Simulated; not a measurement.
# Cr2O3 (R-3c): energies of magnetic orders

Which of a few magnetic orders of Cr2O3 (R-3c) is lowest at one geometry?

Computed with an electronic-structure code (DFT r²SCAN, scalar-relativistic, plane waves, PAW, unless a step's input says otherwise).

### 1 Starting point

It takes space group R-3c (No. 167, trigonal). The conventional cell has a = 4.996 Å, b = 4.996 Å, c = 13.521 Å, α = 90.00°, β = 90.00°, γ = 120.00°. Around Cr (site symmetry 3) lie 6 O at 1.97 to 2.02 Å. O (site symmetry 2) has 4 Cr at 1.97 to 2.02 Å as nearest neighbours.

Coordinates:

```cif
data_structure
_symmetry_space_group_name_H-M 'R-3c:H'
_symmetry_Int_Tables_number 167
_cell_length_a 4.9960
_cell_length_b 4.9960
_cell_length_c 13.5208
_cell_angle_alpha 90.000
_cell_angle_beta 90.000
_cell_angle_gamma 120.000
_cell_volume 292.27
loop_
_atom_site_label
_atom_site_type_symbol
_atom_site_symmetry_multiplicity
_atom_site_Wyckoff_symbol
_atom_site_fract_x
_atom_site_fract_y
_atom_site_fract_z
_atom_site_occupancy
Cr1 Cr 12 c 0.66667 0.33333 0.18306 1
O1 O 18 e 0.63504 0.66667 0.41667 1
```

This cell comes from an earlier session at r²SCAN: 9.742 Å³/atom at -0.01 GPa, on a 6×6×6 mesh.

### 2 Antiferromagnetic, in the cell as typed

Input file input.yaml:

```yaml
crystal:
  lattice:
    - [2.4980048311, 1.4422237617, 4.5069451155]
    - [-2.4980048311, 1.4422237617, 4.5069451155]
    - [0.0, -2.8844475232, 4.5069451156]
  atoms:
    - { symbol: Cr, position: [0.3497256899, 0.3497256899, 0.3497256899], spin: 3.0 }
    - { symbol: Cr, position: [0.1502743101, 0.1502743101, 0.1502743101], spin: -3.0 }
    - { symbol: Cr, position: [0.6502743101, 0.6502743101, 0.6502743101], spin: -3.0 }
    - { symbol: Cr, position: [0.8497256899, 0.8497256899, 0.8497256899], spin: 3.0 }
    - { symbol: O, position: [0.5517053457, 0.9482946543, 0.25] }
    - { symbol: O, position: [0.25, 0.5517053457, 0.9482946543] }
    - { symbol: O, position: [0.9482946543, 0.25, 0.5517053457] }
    - { symbol: O, position: [0.4482946543, 0.0517053457, 0.75] }
    - { symbol: O, position: [0.75, 0.4482946543, 0.0517053457] }
    - { symbol: O, position: [0.0517053457, 0.75, 0.4482946543] }
basis:
  ecutwfc: 500
  ecutrho_ratio: 4
kpoints:
  mp_grid: { grid: [6, 6, 6] }
hamiltonian:
  xc: r2scan
scf:
  occupations: { method: gaussian, width: 0.05 }
  lower_state_search: "off"
output:
  forces: true
  stress: true
  eigenvalues: true
  populations: true
magnetization:
  spin_polarized: true
```

Command:

```sh
> dft run input.yaml --threads 4 --pin off --max-ram 10240MiB --backend cpu --events-out ev --progress --plain --runs-dir out
```

Output:

```text
Warning: RAYON_NUM_THREADS=4 ignored (pool sized by the plan → 4); use --threads N
Engine: dft, x86_64-unknown-linux-gnu
Pseudopotentials: kind: paw
Pseudopotential: Cr, paw, valence charge 14, recommended cutoff 500 eV (meta_gga), Cr.paw
Pseudopotential: O, paw, valence charge 6, recommended cutoff 500 eV (meta_gga), O.paw
Functional definition: r2SCAN
  parameter k0 = 0.174
  parameter k1 = 0.065
  parameter a1 = 4.9479
  exchange = r2scan_x(k0 = k0, k1 = k1, a1 = a1)
  correlation = r2scan_c
Crystal: 10 atoms, lattice volume = 97.423 Å³
Basis set: ecut = 500 eV, 2471 PW (Γ), exchange–correlation on 160×160×160 points (64 copies of the dense FFT grid, shifted against one another)
Bands: 63, of which v1, the nominal top of the filled ones, is band 46 counted from 1 (45 counted from 0)
Symmetry: 6 space group operations
Space group: R3c (ITA 161), of the structure as read, at distance tolerance 4.6e-5 Å
Magnetic group: BNS 167.105 (UNI 1335), of the structure as read, at distance tolerance 4.6e-5 Å
k-points: 32 of 216 (time reversal used)
Non-local potential: Cr, projectors of the file, l = 0: 3, l = 1: 2, l = 2: 3, l = 3: 1
Non-local potential: O, projectors of the file, l = 0: 2, l = 1: 2, l = 2: 1
PAW form: soft (Blöchl's): semilocal exchange-correlation on the pseudo side does not see the compensation charge
PAW frozen core: Cr, regenerated for the run's functional (the file was generated under x = pbe(κ = 0.804, μ = 0.2195149727645171), c = pbe(β = 0.06672455060314922))
PAW frozen core: O, regenerated for the run's functional (the file was generated under x = pbe(κ = 0.804, μ = 0.2195149727645171), c = pbe(β = 0.06672455060314922))
PAW one-centre angular grid: Cr, 590 points (default); XC on 160 Gauss nodes
PAW one-centre angular grid: O, 302 points (default); XC on 160 Gauss nodes
Initial density: superposition of atomic densities (chi_scale 0.1, normalization cell, long waves kept (reshape's long-wave potential 0.00 eV rms))
Starting moments: Σ|m| = 12 μB on 4 of 10 sites
Starting magnetic order: antiferromagnet; an inversion exchanges its spin sublattices: spin-degenerate at every k-point
Initial wavefunctions: pseudopotential atomic-orbital guess
Functional: x = r2scan, c = r2scan; τ floored in thin density (d = 2e-4 eV/Å³)
SCF iter   1: F=-16948.444464 eV  HF=-16947.093134 eV  |F-HF|=1.35e0  |Δ(HF+E_count)|=         —  Δρ=5.26e-2 (↑5.26e-2 ↓5.26e-2)  dr2=3.93e0  dr2_τ=2.53e-1  dr2_m=1.31e0  M=0.000 μB ∫|m|=11.897 μB  β_m=0.30  ethr=3.10e-3  ⟨swp⟩=5.7  Hψ=12949  notcnv=0  defer=40
Mixer restart at iter 1: flushing history
preconditioner: auto → Resta (q_TF=auto, 2.702 Å⁻¹)  ε∞=7.3  [insulator: Δε(μ)=1.141 eV  Ē_g=11.651 eV  σ=0.050 eV  W_gap=1.00  n_scr=26 (ndim 8)  ℏωp=29.1 eV  f_vac=0.000  D(μ)=0.00/eV (n_scr^D=0)  ε∞_Penn≈7.3]
spin=Collinear: Resta preconditioning applied to the charge; magnetization (m = ρ↑ − ρ↓) channel mixes plain (no charge-response kernel on spin).
spin-set hold released at iteration 1 (the charge has settled, or the pull on large starting moments outlasts its swing): the magnetisation degrees of freedom join the quasi-Newton model from the next iteration; the mixer history was flushed
SCF iter   2: F=-16950.464459 eV  HF=-16948.802832 eV  |F-HF|=1.66e0  |Δ(HF+E_count)|=    1.71e0  Δρ=3.93e-2 (↑3.93e-2 ↓3.93e-2)  dr2=1.09e0  dr2_τ=6.07e-2  dr2_m=8.85e-1  M=0.000 μB ∫|m|=12.036 μB  β_m=0.30  ethr=3.10e-3  ⟨swp⟩=2.1  Hψ=5940  notcnv=0  defer=712  κ⁻¹=1.0e0(r=1)
SCF iter   3: F=-16950.884617 eV  HF=-16950.191660 eV  |F-HF|=6.93e-1  |Δ(HF+E_count)|=    1.39e0  Δρ=2.49e-2 (↑2.49e-2 ↓2.49e-2)  dr2=3.57e-1  dr2_τ=2.85e-2  dr2_m=3.45e-1  M=0.000 μB ∫|m|=12.076 μB  β_m=0.30  ethr=1.19e-3  ⟨swp⟩=2.8  Hψ=6074  notcnv=0  defer=712  κ⁻¹=1.0e-1(r=2)
SCF iter   4: F=-16951.037478 eV  HF=-16951.009932 eV  |F-HF|=2.75e-2  |Δ(HF+E_count)|=   8.18e-1  Δρ=5.70e-3 (↑5.70e-3 ↓5.70e-3)  dr2=4.32e-2  dr2_τ=2.00e-3  dr2_m=1.00e-2  M=0.000 μB ∫|m|=12.010 μB  β_m=0.30  ethr=3.88e-4  ⟨swp⟩=2.3  Hψ=8225  notcnv=0  defer=711  κ⁻¹=2.2e-2(r=3)
SCF iter   5: F=-16951.046647 eV  HF=-16951.038277 eV  |F-HF|=8.37e-3  |Δ(HF+E_count)|=   2.83e-2  Δρ=3.20e-3 (↑3.20e-3 ↓3.20e-3)  dr2=9.23e-3  dr2_τ=3.32e-4  dr2_m=5.69e-3  M=0.000 μB ∫|m|=11.969 μB  β_m=0.30  ethr=4.69e-5  ⟨swp⟩=2.5  Hψ=7011  notcnv=0  defer=710  κ⁻¹=6.2e-4(r=4)
SCF iter   6: F=-16951.048645 eV  HF=-16951.048811 eV  |F-HF|=1.65e-4  |Δ(HF+E_count)|=   1.05e-2  Δρ=6.43e-4 (↑6.43e-4 ↓6.43e-4)  dr2=1.41e-3  dr2_τ=1.61e-5  dr2_m=1.01e-4  M=0.000 μB ∫|m|=11.909 μB  β_m=0.30  ethr=1.00e-5  ⟨swp⟩=2.0  Hψ=6900  notcnv=0  defer=710  κ⁻¹=5.1e-5(r=5)
SCF iter   7: F=-16951.049068 eV  HF=-16951.049141 eV  |F-HF|=7.24e-5  |Δ(HF+E_count)|=   3.30e-4  Δρ=4.50e-4 (↑4.50e-4 ↓4.50e-4)  dr2=4.44e-4  dr2_τ=7.77e-6  dr2_m=5.85e-5  M=0.000 μB ∫|m|=11.899 μB  β_m=0.30  ethr=1.53e-6  ⟨swp⟩=3.0  Hψ=7222  notcnv=0  defer=710  κ⁻¹=3.0e-5(r=6)
SCF iter   8: F=-16951.049166 eV  HF=-16951.049139 eV  |F-HF|=2.71e-5  |Δ(HF+E_count)|=   2.08e-6  Δρ=1.10e-4 (↑1.10e-4 ↓1.10e-4)  dr2=3.01e-5  dr2_τ=8.29e-7  dr2_m=2.07e-6  M=0.000 μB ∫|m|=11.890 μB  β_m=0.30  ethr=4.82e-7  ⟨swp⟩=2.0  Hψ=5498  notcnv=0  defer=710  κ⁻¹=5.0e-6(r=7)
SCF iter   9: F=-16951.049179 eV  HF=-16951.049162 eV  |F-HF|=1.70e-5  |Δ(HF+E_count)|=   2.30e-5  Δρ=8.51e-5 (↑8.51e-5 ↓8.50e-5)  dr2=1.32e-5  dr2_τ=3.97e-7  dr2_m=1.50e-6  M=0.000 μB ∫|m|=11.889 μB  β_m=0.30  ethr=3.28e-8  ⟨swp⟩=2.0  Hψ=6955  notcnv=0  defer=710  κ⁻¹=8.1e-7(r=8)
SCF iter  10: F=-16951.049182 eV  HF=-16951.049183 eV  |F-HF|=9.74e-7  |Δ(HF+E_count)|=   2.11e-5  Δρ=1.78e-5 (↑1.78e-5 ↓1.78e-5)  dr2=6.77e-7  dr2_τ=2.18e-8  dr2_m=9.28e-8  M=0.000 μB ∫|m|=11.890 μB  β_m=0.30  ethr=1.44e-8  ⟨swp⟩=2.0  Hψ=6266  notcnv=0  defer=710  κ⁻¹=5.9e-8(r=8)
SCF iter  11: F=-16951.049182 eV  HF=-16951.049182 eV  |F-HF|=3.91e-7  |Δ(HF+E_count)|=   1.08e-6  Δρ=1.18e-5 (↑1.18e-5 ↓1.18e-5)  dr2=2.57e-7  dr2_τ=8.25e-9  dr2_m=3.41e-8  M=0.000 μB ∫|m|=11.890 μB  β_m=0.30  ethr=7.36e-10  ⟨swp⟩=2.0  Hψ=5626  notcnv=0  defer=710  κ⁻¹=7.7e-8(r=8)
SCF iter  12: F=-16951.049182 eV  HF=-16951.049182 eV  |F-HF|=2.16e-8  |Δ(HF+E_count)|=   6.32e-7  Δρ=8.02e-6 (↑7.99e-6 ↓8.02e-6)  dr2=1.39e-7  dr2_τ=3.43e-9  dr2_m=8.89e-9  M=0.000 μB ∫|m|=11.891 μB  β_m=0.30  ethr=1.09e-10  ⟨swp⟩=11.5  Hψ=18450  notcnv=0  κ⁻¹=1.6e-7(r=8)
SCF iter  13: F=-16951.049183 eV  HF=-16951.049183 eV  |F-HF|=1.84e-8  |Δ(HF+E_count)|=   6.41e-8  Δρ=3.82e-6 (↑3.82e-6 ↓3.82e-6)  dr2=3.23e-8  dr2_τ=8.36e-10  dr2_m=1.87e-9  M=0.000 μB ∫|m|=11.890 μB  β_m=0.30  ethr=1.09e-10  ⟨swp⟩=3.0  Hψ=9001  notcnv=0  κ⁻¹=2.7e-7(r=8)
SCF iter  14: F=-16951.049183 eV  HF=-16951.049183 eV  |F-HF|=3.00e-9  |Δ(HF+E_count)|=   8.31e-9  Δρ=1.21e-6 (↑1.21e-6 ↓1.20e-6)  dr2=3.02e-9  dr2_τ=1.04e-10  dr2_m=1.44e-10  M=0.000 μB ∫|m|=11.890 μB  ethr=3.51e-11  ⟨swp⟩=3.0  Hψ=8571  notcnv=0
SCF 1 converged in 14 iterations: F = -16951.049183 eV  dr2 = 3.02e-9
this state was not tested for a lower state beside it, because the mixer in use, unlike msr1, does not test its closes by its own steps (another_mixer; see scf.mixing.algorithm and scf.lower_state_search)
SCF converged after 14 iterations
Magnetization: 0.0000 μB (46.0000 up, 46.0000 down)
Absolute magnetization: 11.9104 μB (∫|ρ↑−ρ↓|, with the PAW one-centre terms)
Spin contamination: 5.8397 ħ² per cell (⟨S²⟩ above its minimum at these occupations)
Per-site moments (μB) at R_I (Å): [(2.3728328301699704, 0.8126001318142805), (-2.3728328194791226, 0.8126001318142806), (-2.3728328194791217, 0.8126001318142806), (2.3728328301699726, 0.8126001318142808), (-4.604490703510424e-10, 0.8126001318142806), (-4.604491899508472e-10, 0.8126001318142806), (-4.604490115061515e-10, 0.8126001318142807), (-4.6044882645981665e-10, 0.8126001318142805), (-4.6044899326518116e-10, 0.8126001318142805), (-4.6044879434462367e-10, 0.8126001318142805)]
Free energy (F): -16951.049183 eV
Harris-Foulkes:  -16951.049183 eV  (|F-HF|=3.00e-9)
Internal energy: -16951.049183 eV  (E = F + TS)
E sigma→0 (E₀):  -16951.049183 eV
Fermi energy:    12.775362 eV
--- Per-component energies (eV) ---
  E_band       = -973.476186
  E_kinetic    = 2420.511473
  E_local      = -7900.698573  (includes V_loc(G=0)·N_el)
  E_nonlocal   = 609.812924
  E_hartree    = 3222.022051
  E_xc         = -987.479909
  E_vxc        = -1426.636863  (∫ρ·V_xc dr)
  E_paw        = -5775.411943  (= ΣΔE_a)
  E_vpaw       = -1209.760627  (= ΣTr[D̂ρ^β])
  E_aug_tail   = 0.006738  (compensation charges beyond the density's cutoff)
  E_vtau       = 89.247433  (kinetic-family band-sum trace: ∫τ·v_τ [+ j·A + Jᵃ·Aᵃ] dr)
  E_ewald      = -8538.530990
  E_core_change = -1.280955  (= ΣΔE_core)
  E_smearing   = -0.000000  (= −TS)
  E_closure    = -0.000000  (closes the sum)
  Σ components = -16951.049183   (vs F -16951.049183, Δ=0.00e0)
--- Forces (eV/Å), atoms counted from 1 ---
  atom   1  Cr    -0.00000000    -0.00000000    -0.40565690
  atom   2  Cr     0.00000000     0.00000000     0.40565697
  atom   3  Cr     0.00000000     0.00000000     0.40565697
  atom   4  Cr    -0.00000000    -0.00000000    -0.40565690
  atom   5  O      0.20326705     0.00000005     0.00000000
  atom   6  O     -0.10163357     0.17603441     0.00000000
  atom   7  O     -0.10163348    -0.17603446     0.00000000
  atom   8  O     -0.20326705     0.00000005     0.00000000
  atom   9  O      0.10163348    -0.17603446     0.00000000
  atom  10  O      0.10163357     0.17603441     0.00000000
  max |Σ_I F_I| component: 1.82e-7 eV/Å
--- Stress (GPa, compression-positive) ---
       -2.561304      -0.000000      -0.000000
       -0.000000      -2.561304       0.000000
       -0.000000       0.000000      -1.829596
  P = ⅓ Tr σ = -2.3174 GPa (-23.174 kbar)
--- Band table (eV; the first three rows and the last of 64) ---
  k-point 0 ↑: bands = ["-63.8200", "-63.8181", "-60.2389", "-60.2368", "-34.0367", "-34.0367", "-34.0246", "-34.0210", "-34.0210", "-34.0045", "-30.4189", "-30.4189", "-30.3972", "-30.3957", "-30.3957", "-30.3709", "-9.0318", "-7.5129", "-7.5129", "-7.3844", "-7.3320", "-7.3320", "4.6559", "5.4849", "5.4849", "5.6733", "5.7986", "5.7986", "6.5866", "6.7652", "6.7652", "7.1560", "7.1560", "7.6258", "8.4562", "8.5131", "8.5131", "9.3428", "9.3823", "9.3823", "10.5991", "10.5991", "10.8470", "11.2787", "11.2787", "11.3163", "14.2706", "14.2706", "14.8823", "14.8823", "15.1086", "15.1086", "15.2219", "15.6596", "15.6596", "15.7242", "16.5241", "16.5241", "17.2959", "17.2959", "17.7544", "21.3934", "23.6422"]
[... 3 lines left out ...]
--- Löwdin populations: 10 sites ---
  site symbol       q [e]    m [muB]
     0     Cr     12.6920     2.7661
     1     Cr     12.6920    -2.7661
     2     Cr     12.6920    -2.7661
     3     Cr     12.6920     2.7661
     4      O      6.7926     0.0000
     5      O      6.7926     0.0000
     6      O      6.7926     0.0000
     7      O      6.7926     0.0000
     8      O      6.7926     0.0000
     9      O      6.7926     0.0000
  spilling = 0.005181 (of n_electrons = 92.000000)
```

Run time: 50 s. Hardware: 4 threads of Intel Xeon at 2.70GHz, shared host; peak memory 0.94 GiB.

Read off: volume 9.742 Å³/atom, pressure -2.32 GPa, mesh gap 2.60 eV, moments in the atoms' spheres Cr 2.37, -2.37 μB.

In this order, neighbours among magnetic atoms: 0 of 4 parallel, 6 of 9 parallel (shell by shell, nearest first).

(Continued in part 2 of 3.)
